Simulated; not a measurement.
**ZnO: rattled cells**

Aim: for ZnO, compute energies and forces of randomly disturbed cells.

Computed with an electronic-structure code (DFT r2SCAN, scalar-relativistic, plane waves, PAW, unless a step's input says otherwise).

### Step 1. The starting structure

The structure is hexagonal, space group P6_3mc (No. 186). Conventional cell: a = 3.249 Å, b = 3.249 Å, c = 5.204 Å, α = 90.00°, β = 90.00°, γ = 120.00°. Zn (site symmetry 3m) is surrounded by 4 O at 1.97 to 1.99 Å. O (site symmetry 3m) has 4 Zn at 1.97 to 1.99 Å in its first shell of neighbours.

As a file:

```
CELL_PARAMETERS angstrom
3.24940 0.00000 0.00000
-1.62470 2.81406 0.00000
0.00000 0.00000 5.20380
ATOMIC_POSITIONS crystal
Zn 0.33333 0.66667 0.00000
Zn 0.66667 0.33333 0.50000
O 0.33333 0.66667 0.38210
O 0.66667 0.33333 0.88210
```

The cell is taken as given, not relaxed at this level.

### Step 2. The reference cell

The reference gives a free energy of -7789.8512 eV, pressure -1.09 GPa, largest force 0.032 eV/Å and gap on the mesh 1.23 eV. It was computed beforehand with the settings of the runs below.

### Step 3. Next: rattled cells

All atoms are moved at random with no net shift, in some cells together with a random strain.

### Step 4. rms move = 0.147 Å

The input, input.yaml:

```yaml
crystal:
  lattice:
    - [3.2493987239, 0.0, 0.0]
    - [-1.6246993619, 2.8140618419, 0.0]
    - [0.0, 0.0, 5.2038]
  atoms:
    - { symbol: Zn, position: [0.3580931681, 0.7123292082, -0.0219035908] }
    - { symbol: Zn, position: [0.6783381131, 0.2953573786, 0.4925008655] }
    - { symbol: O, position: [0.3121291681, 0.6701845353, 0.4133882533] }
    - { symbol: O, position: [0.6514395507, 0.3221288778, 0.8802144721] }
basis:
  ecutwfc: 500
kpoints:
  mp_grid: { grid: [12, 12, 6] }
hamiltonian:
  xc: r2scan
scf:
  occupations: { method: gaussian, width: 0.05 }
output:
  forces: true
  stress: true
  eigenvalues: true
  write_density: true
  write_potential: true
  elf: true
  volumetric_format: npy
```

On the command line:

```
> dft run input.yaml --threads 1 --pin off --max-ram 2560MiB --backend cpu --events-out ev --progress --plain --runs-dir out
```

The log of the run:

```text
Warning: RAYON_NUM_THREADS=1 ignored (pool sized by the plan → 1); use --threads N
Engine: dft, x86_64-unknown-linux-gnu
Pseudopotentials: kind: paw
Pseudopotential: Zn, paw, valence charge 12, recommended cutoff 500 eV (meta_gga), Zn.paw
Pseudopotential: O, paw, valence charge 6, recommended cutoff 500 eV (meta_gga), O.paw
Functional definition: r2SCAN
  parameter k0 = 0.174
  parameter k1 = 0.065
  parameter a1 = 4.9479
  exchange = r2scan_x(k0 = k0, k1 = k1, a1 = a1)
  correlation = r2scan_c
Crystal: 4 atoms, lattice volume = 47.584 Å³
Basis set: ecut = 500 eV, 1201 PW (Γ), exchange–correlation on 96×96×160 points (64 copies of the dense FFT grid, shifted against one another)
Bands: 22, of which v1, the nominal top of the filled ones, is band 18 counted from 1 (17 counted from 0)
Symmetry: 1 space group operations
Space group: P1 (ITA 1), of the structure as read, at distance tolerance 3.6e-5 Å
k-points: 436 of 864 (time reversal used)
Non-local potential: Zn, projectors of the file, l = 0: 2, l = 1: 2, l = 2: 3, l = 3: 1
Non-local potential: O, projectors of the file, l = 0: 2, l = 1: 2, l = 2: 1
PAW form: soft (Blöchl's): semilocal exchange-correlation on the pseudo side does not see the compensation charge
PAW frozen core: Zn, regenerated for the run's functional (the file was generated under x = pbe(κ = 0.804, μ = 0.2195149727645171), c = pbe(β = 0.06672455060314922))
PAW frozen core: O, regenerated for the run's functional (the file was generated under x = pbe(κ = 0.804, μ = 0.2195149727645171), c = pbe(β = 0.06672455060314922))
PAW one-centre angular grid: Zn, 590 points (default); XC on 261 of its mesh's 2673 points in the sphere
PAW one-centre angular grid: O, 302 points (default); XC on 160 Gauss nodes
Initial density: superposition of atomic densities (neutral atoms: chi_scale 0, normalization atom), corrected by the library's trained network
Initial wavefunctions: pseudopotential atomic-orbital guess
Functional: x = r2scan, c = r2scan; τ floored in thin density (d = 2e-4 eV/Å³)
SCF iter   1: F=—  HF=-7789.285071 eV  |F-HF|=—  |Δ(HF+E_count)|=         —  Δρ=2.10e-2  dr2=1.05e-1  dr2_τ=1.11e-1  ethr=1.77e-3  ⟨swp⟩=5.9  Hψ=42721  notcnv=0
preconditioner: auto → Resta (q_TF=auto, 2.604 Å⁻¹)  ε∞=6.6  [insulator: Δε(μ)=1.318 eV  Ē_g=13.699 eV  σ=0.050 eV  W_gap=1.00  n_scr=22 (ndim 8)  ℏωp=32.3 eV  f_vac=0.040  D(μ)=0.00/eV (n_scr^D=0)  ε∞_Penn≈6.6]
SCF iter   2: F=—  HF=-7789.307593 eV  |F-HF|=—  |Δ(HF+E_count)|=   2.25e-2  Δρ=4.99e-3  dr2=9.72e-3  dr2_τ=7.59e-4  ethr=2.92e-4  ⟨swp⟩=2.4  Hψ=22021  notcnv=0
SCF iter   3: F=—  HF=-7789.304778 eV  |F-HF|=—  |Δ(HF+E_count)|=   2.81e-3  Δρ=4.91e-3  dr2=5.89e-3  dr2_τ=2.22e-4  ethr=2.70e-5  ⟨swp⟩=2.0  Hψ=18312  notcnv=0
SCF iter   4: F=—  HF=-7789.303466 eV  |F-HF|=—  |Δ(HF+E_count)|=   1.31e-3  Δρ=5.85e-4  dr2=1.37e-4  dr2_τ=3.19e-5  ethr=1.64e-5  ⟨swp⟩=2.0  Hψ=16572  notcnv=0
SCF iter   5: F=—  HF=-7789.303547 eV  |F-HF|=—  |Δ(HF+E_count)|=   8.15e-5  Δρ=3.27e-4  dr2=3.16e-5  dr2_τ=2.46e-6  ethr=3.80e-7  ⟨swp⟩=2.8  Hψ=19450  notcnv=0
SCF iter   6: F=—  HF=-7789.303580 eV  |F-HF|=—  |Δ(HF+E_count)|=   3.28e-5  Δρ=1.94e-4  dr2=1.13e-5  dr2_τ=7.10e-7  ethr=8.78e-8  ⟨swp⟩=2.0  Hψ=16568  notcnv=0
SCF iter   7: F=—  HF=-7789.303573 eV  |F-HF|=—  |Δ(HF+E_count)|=   6.88e-6  Δρ=3.93e-5  dr2=8.12e-7  dr2_τ=1.60e-8  ethr=3.14e-8  ⟨swp⟩=2.0  Hψ=16568  notcnv=0
SCF iter   8: F=—  HF=-7789.303574 eV  |F-HF|=—  |Δ(HF+E_count)|=   7.04e-7  Δρ=2.25e-5  dr2=1.91e-7  dr2_τ=1.92e-8  ethr=2.26e-9  ⟨swp⟩=2.0  Hψ=16594  notcnv=0
SCF iter   9: F=-7789.303574 eV  HF=-7789.303574 eV  |F-HF|=1.63e-8  |Δ(HF+E_count)|=   8.69e-9  Δρ=8.27e-6  dr2=3.83e-8  dr2_τ=2.68e-9  ethr=2.78e-10  ⟨swp⟩=8.3  Hψ=64940  notcnv=0
SCF 1 converged in 9 iterations: F = -7789.303574 eV  dr2 = 3.83e-8
SCF converged after 9 iterations
Free energy (F): -7789.303574 eV
Harris-Foulkes:  -7789.303574 eV  (|F-HF|=1.63e-8)
Internal energy: -7789.303574 eV  (E = F + TS)
E sigma→0 (E₀):  -7789.303574 eV
Fermi energy:    7.660680 eV
--- Per-component energies (eV) ---
  E_band       = 44.098441
  E_kinetic    = 613.807472
  E_local      = -4055.737441  (includes V_loc(G=0)·N_el)
  E_nonlocal   = 1341.729869
  E_hartree    = 1674.289928
  E_xc         = -393.208450
  E_vxc        = -316.387152  (∫ρ·V_xc dr)
  E_paw        = -4027.735245  (= ΣΔE_a)
  E_vpaw       = -907.096814  (= ΣTr[D̂ρ^β])
  E_aug_tail   = 0.002065  (compensation charges beyond the density's cutoff)
  E_vtau       = 19.203487  (kinetic-family band-sum trace: ∫τ·v_τ [+ j·A + Jᵃ·Aᵃ] dr)
  E_ewald      = -2942.022653
  E_core_change = -0.429119  (= ΣΔE_core)
  E_smearing   = -0.000000  (= −TS)
  E_closure    = -0.000000  (closes the sum)
  Σ components = -7789.303574   (vs F -7789.303574, Δ=0.00e0)
--- Forces (eV/Å), atoms counted from 1 ---
  atom   1  Zn    -0.12755820    -2.27555529     1.01778341
  atom   2  Zn    -1.07376853     1.08792201     0.33309929
  atom   3  O      1.11203705    -0.97339802    -1.56278679
  atom   4  O      0.08925408     2.16102133     0.21184742
  max |Σ_I F_I| component: 5.67e-5 eV/Å
--- Stress (GPa, compression-positive) ---
       -1.735491       4.781403      -1.329284
        4.781403      19.232013      -2.152808
       -1.329284      -2.152809      -2.407148
  P = ⅓ Tr σ = 5.0298 GPa (50.298 kbar)
--- Band table (eV; the first three rows and the last of 436) ---
  k-point 0: bands = ["-12.3779", "-11.5971", "0.5038", "0.7859", "0.8333", "1.0249", "1.1519", "1.6877", "2.0288", "2.0658", "2.4837", "2.5300", "2.8284", "6.0170", "6.3763", "6.5070", "6.8948", "7.0686", "8.2528", "12.6353", "15.5629", "20.0349"]
  k-point 1: bands = ["-12.3432", "-11.6355", "0.5038", "0.7771", "0.8246", "0.9801", "1.1381", "1.5668", "2.0396", "2.0729", "2.4898", "2.5231", "3.1370", "5.9992", "6.1511", "6.3979", "6.8629", "7.0547", "8.7666", "12.4122", "15.7409", "20.0240"]
  k-point 2: bands = ["-12.2592", "-11.7271", "0.5039", "0.7569", "0.8038", "0.9117", "1.1039", "1.4088", "2.0630", "2.0906", "2.4984", "2.5093", "3.7823", "5.3624", "6.1802", "6.4201", "6.7790", "7.0263", "9.7533", "11.7809", "16.2806", "19.2763"]
  k-point 435: bands = ["-11.7455", "-11.3951", "0.4110", "0.7970", "1.0350", "1.1667", "1.5944", "1.6977", "2.1442", "2.2903", "2.5066", "2.5429", "3.0646", "3.2398", "5.0767", "5.4287", "5.6807", "6.0586", "12.9348", "13.2510", "15.6874", "16.2235"]
```

Wall time 3.6 min (1 thread of Intel Xeon at 2.50GHz (Skylake/Cascade Lake), shared host); peak memory 0.88 GiB.

Density in a lattice plane of the grid's cell (edges 3.25 and 5.20 Å, at 0.295 of the third edge), which holds Zn and O.

Values in e/Å³, 12 rows by 8 columns:
```
 0.20  0.13  0.18  0.61  3.13  6.35  4.01  0.82
 0.16  0.09  0.14  0.54  2.85  5.96  3.66  0.74
 0.09  0.05  0.07  0.23  0.79  1.48  0.98  0.31
 0.09  0.05  0.06  0.12  0.30  0.53  0.47  0.21
 0.17  0.10  0.10  0.20  0.97  4.82  3.99  0.73
 0.28  0.19  0.17  0.33  2.79 29.28 22.64  1.71
 0.30  0.26  0.21  0.27  1.27  7.95  6.40  0.93
 0.18  0.18  0.15  0.13  0.26  0.55  0.52  0.25
 0.08  0.08  0.07  0.06  0.08  0.11  0.11  0.08
 0.05  0.06  0.05  0.05  0.06  0.07  0.07  0.06
 0.09  0.09  0.09  0.11  0.19  0.24  0.20  0.12
 0.16  0.13  0.16  0.30  0.88  1.58  1.05  0.37
```
Columns run along the first of these edges and rows up along the second, over one cell in 8 and 12 even steps from the bottom left corner. Atoms in the plane (fractional): Zn at (0.68, 0.49), O at (0.65, 0.88).

ELF in the same plane.

Ten even steps from '0' (0.00) to '9' (0.80):
```
21112699989995
21113799647997
31013799747997
20013699999985
10001478999863
00000134443321
00000011111111
11110111100111
11221111000011
12331110000001
23442110000001
24542111000011
24442111222211
23331111122111
11111000111111
00000000000000
00000000000000
00100123343311
11111246787642
11111479999974
```
Columns run along the first of these edges and rows up along the second, over one cell in 14 and 20 even steps from the bottom left corner. Atoms in the plane (fractional): Zn at (0.68, 0.49), O at (0.65, 0.88).

Both are smooth fields of the valence electrons: close to the nuclei they are not physical.

The highest ELF values outside the cores: 0.83 on the O–Zn line, 0.7 Å from O; 0.83 in the shell around O, 0.6 Å from O.

### Step 5. rms move = 0.535 Å

The input, input.yaml:

```yaml
crystal:
  lattice:
    - [3.2493987239, 0.0, 0.0]
    - [-1.6246993619, 2.8140618419, 0.0]
    - [0.0, 0.0, 5.2038]
  atoms:
    - { symbol: Zn, position: [0.2027438961, 0.4399716239, -0.0714224906] }
    - { symbol: Zn, position: [0.8715048928, 0.4805883708, 0.505301497] }
    - { symbol: O, position: [0.3167797687, 0.6535744914, 0.4111572356] }
    - { symbol: O, position: [0.6089714424, 0.4258655139, 0.919163758] }
basis:
  ecutwfc: 500
kpoints:
  mp_grid: { grid: [12, 12, 6] }
hamiltonian:
  xc: r2scan
scf:
  occupations: { method: gaussian, width: 0.05 }
output:
  forces: true
  stress: true
  eigenvalues: true
```

On the command line:

```
> dft run input.yaml --threads 1 --pin off --max-ram 2560MiB --backend cpu --events-out ev --progress --plain --runs-dir out
```

The log of the run, cut to the lines that bear on the results:

```text
Warning: RAYON_NUM_THREADS=1 ignored (pool sized by the plan → 1); use --threads N
[...]
[... 4 set-up lines as earlier in the session ...]
[...]
Crystal: 4 atoms, lattice volume = 47.584 Å³
Basis set: ecut = 500 eV, 1201 PW (Γ), exchange–correlation on 96×96×160 points (64 copies of the dense FFT grid, shifted against one another)
Bands: 22, of which v1, the nominal top of the filled ones, is band 18 counted from 1 (17 counted from 0)
[... 2 set-up lines as earlier in the session ...]
k-points: 436 of 864 (time reversal used)
[...]
SCF iter   1: F=—  HF=-7778.040136 eV  |F-HF|=—  |Δ(HF+E_count)|=         —  Δρ=1.73e-2  dr2=8.82e-2  dr2_τ=3.45e-1  ethr=1.77e-3  ⟨swp⟩=5.2  Hψ=49433  notcnv=0
[...]
SCF iter  10: F=-7778.083689 eV  HF=-7778.083689 eV  |F-HF|=4.17e-9  |Δ(HF+E_count)|=   2.84e-8  Δρ=5.76e-6  dr2=1.57e-8  dr2_τ=1.23e-9  ethr=2.78e-10  ⟨swp⟩=5.4  Hψ=41739  notcnv=0
[...]
SCF converged after 10 iterations
Free energy (F): -7778.083689 eV
[...]
E sigma→0 (E₀):  -7778.083689 eV
Fermi energy:    8.168611 eV
[...]
--- Forces (eV/Å), atoms counted from 1 ---
  atom   1  Zn   -32.84097675     0.98077137     2.61530958
  atom   2  Zn   -28.35151662   -11.14637077     9.77227939
  atom   3  O     27.68878728    11.18867478   -10.56231448
  atom   4  O     33.50378980    -1.02307035    -1.82524767
[...]
--- Stress (GPa, compression-positive) ---
      241.870546      39.862295     -49.525763
       39.862292      16.073924     -19.661690
      -49.525762     -19.661689      22.758019
  P = ⅓ Tr σ = 93.5675 GPa (935.675 kbar)
--- Band table (eV; the first three rows and the last of 436) ---
[... band rows left out ...]
[...]
```

Run time: 3 min. Hardware: 1 thread of Intel Xeon at 2.50GHz (Skylake/Cascade Lake), shared host; peak memory 0.89 GiB.

### Step 6. Point rms move = 0.480 Å

The input, input.yaml:

```yaml
crystal:
  lattice:
    - [3.1218956829, -0.1371042935, 0.0376108267]
    - [-1.6796836426, 2.8216800412, 0.1163401956]
    - [0.0602324419, 0.2499130295, 5.2769322776]
  atoms:
    - { symbol: Zn, position: [0.3918163924, 0.564879288, 0.0123048691] }
    - { symbol: Zn, position: [0.7914901124, 0.3114935718, 0.5021889266] }
    - { symbol: O, position: [0.3125788822, 0.8111804454, 0.3811774472] }
    - { symbol: O, position: [0.504114613, 0.3124466948, 0.8685287571] }
basis:
  ecutwfc: 500
kpoints:
  mp_grid: { grid: [12, 12, 6] }
hamiltonian:
  xc: r2scan
scf:
  occupations: { method: gaussian, width: 0.05 }
output:
  forces: true
  stress: true
  eigenvalues: true
```

On the command line:

```
> dft run input.yaml --threads 1 --pin off --max-ram 2560MiB --backend cpu --events-out ev --progress --plain --runs-dir out
```

The log of the run, cut to the lines that bear on the results:

```text
Warning: RAYON_NUM_THREADS=1 ignored (pool sized by the plan → 1); use --threads N
[...]
[... 4 set-up lines as earlier in the session ...]
[...]
Crystal: 4 atoms, lattice volume = 45.155 Å³
Basis set: ecut = 500 eV, 1143 PW (Γ), exchange–correlation on 96×96×160 points (64 copies of the dense FFT grid, shifted against one another)
Bands: 22, of which v1, the nominal top of the filled ones, is band 18 counted from 1 (17 counted from 0)
[... 2 set-up lines as earlier in the session ...]
k-points: 436 of 864 (time reversal used)
[...]
SCF iter   1: F=—  HF=-7781.759332 eV  |F-HF|=—  |Δ(HF+E_count)|=         —  Δρ=1.93e-2  dr2=9.14e-2  dr2_τ=2.72e-1  ethr=1.77e-3  ⟨swp⟩=5.0  Hψ=48657  notcnv=0
[...]
SCF iter   9: F=-7781.798990 eV  HF=-7781.798990 eV  |F-HF|=9.64e-9  |Δ(HF+E_count)|=   9.40e-8  Δρ=1.04e-5  dr2=3.57e-8  dr2_τ=2.86e-9  ethr=2.78e-10  ⟨swp⟩=5.6  Hψ=44142  notcnv=0
[...]
SCF converged after 9 iterations
Free energy (F): -7781.798990 eV
[...]
E sigma→0 (E₀):  -7781.798990 eV
Fermi energy:    8.791332 eV
[...]
--- Forces (eV/Å), atoms counted from 1 ---
  atom   1  Zn   -20.11827844    20.66444840    20.61989830
  atom   2  Zn    -1.92543167    -1.77544352     4.02297351
  atom   3  O      1.91748600     1.12323918    -4.56051568
  atom   4  O     20.12622304   -20.01223346   -20.08235285
[...]
--- Stress (GPa, compression-positive) ---
       68.188422     -25.526073     -53.898991
      -25.526071      94.765435      47.818980
      -53.898988      47.818988      55.224544
  P = ⅓ Tr σ = 72.7261 GPa (727.261 kbar)
--- Band table (eV; the first three rows and the last of 436) ---
[... band rows left out ...]
[...]
```

It took 3 min on 1 thread of Intel Xeon at 2.50GHz (Skylake/Cascade Lake), shared host; peak memory 0.86 GiB.

### Step 7. rms move = 0.178 Å

The input, input.yaml:

```yaml
crystal:
  lattice:
    - [3.2493987239, 0.0, 0.0]
    - [-1.6246993619, 2.8140618419, 0.0]
    - [0.0, 0.0, 5.2038]
  atoms:
    - { symbol: Zn, position: [0.3798588898, 0.6526680773, 0.0026980997] }
    - { symbol: Zn, position: [0.6301469091, 0.3746689739, 0.5025462935] }
    - { symbol: O, position: [0.2955324334, 0.6067717661, 0.3910956661] }
    - { symbol: O, position: [0.6944617677, 0.3658911826, 0.8678599407] }
basis:
  ecutwfc: 500
kpoints:
  mp_grid: { grid: [12, 12, 6] }
hamiltonian:
  xc: r2scan
scf:
  occupations: { method: gaussian, width: 0.05 }
output:
  forces: true
  stress: true
  eigenvalues: true
```

On the command line:

```
> dft run input.yaml --threads 1 --pin off --max-ram 2560MiB --backend cpu --events-out ev --progress --plain --runs-dir out
```

The log of the run, cut to the lines that bear on the results:

```text
[...]
SCF converged after 9 iterations
Free energy (F): -7789.113134 eV
[...]
E sigma→0 (E₀):  -7789.113134 eV
Fermi energy:    7.589431 eV
[...]
--- Forces (eV/Å), atoms counted from 1 ---
  atom   1  Zn    -1.59895698     0.85960791     0.43843966
  atom   2  Zn     3.58269980    -1.88666337     0.76174109
  atom   3  O     -3.42371112     2.07242391    -2.02862546
  atom   4  O      1.43996396    -1.04536925     0.82842107
[...]
--- Stress (GPa, compression-positive) ---
       19.060878     -11.077273       4.556034
      -11.077272      -3.829620      -1.495858
        4.556035      -1.495858       4.310225
  P = ⅓ Tr σ = 6.5138 GPa (65.138 kbar)
--- Band table (eV; the first three rows and the last of 436) ---
  k-point 0: bands = ["-12.3593", "-11.6371", "0.5024", "0.8113", "0.9729", "1.0445", "1.2139", "1.3794", "2.1027", "2.1860", "2.3134", "2.3719", "2.7456", "5.6672", "6.2929", "6.6029", "6.9256", "6.9916", "8.1873", "12.7723", "15.5911", "20.0420"]
[...]
```

It took 2.6 min on 1 thread of Intel Xeon at 2.50GHz (Skylake/Cascade Lake), shared host; peak memory 0.89 GiB.

### Step 8. The scan collected

All points in order; energies are free energies above the reference cell:

```tsv
rms move (Å)	ΔE (meV/atom)	largest force (eV/Å)	shortest distance (Å)	pressure (GPa)	gap on the mesh (eV)
0.000	0.0	0.03	1.97	-1.1	1.23
0.147	136.9	2.50	1.79	5.0	1.18
0.178	184.5	4.49	1.71	6.5	1.20
0.480	2013.1	35.45	1.34	72.7	1.60
0.535	2941.9	33.57	1.34	93.6	1.98
```

### Step 9. Results

| quantity | value |
| --- | --- |
| costliest cell | 2941.9 meV/atom at an rms move of 0.535 Å |

**Reading.** The cost runs from 136.9 to 2941.9 meV/atom. Energy over the square of the rms move lies between 5.8 and 10.3 eV/Å² per atom; a harmonic solid under isotropic random moves would keep it roughly constant, while strain and close contacts change it. The gap on the mesh stays between 1.18 and 1.98 eV. Where forces pass 15 eV/Å atoms stand far too close, the PAW spheres overlap strongly and those numbers are rough.
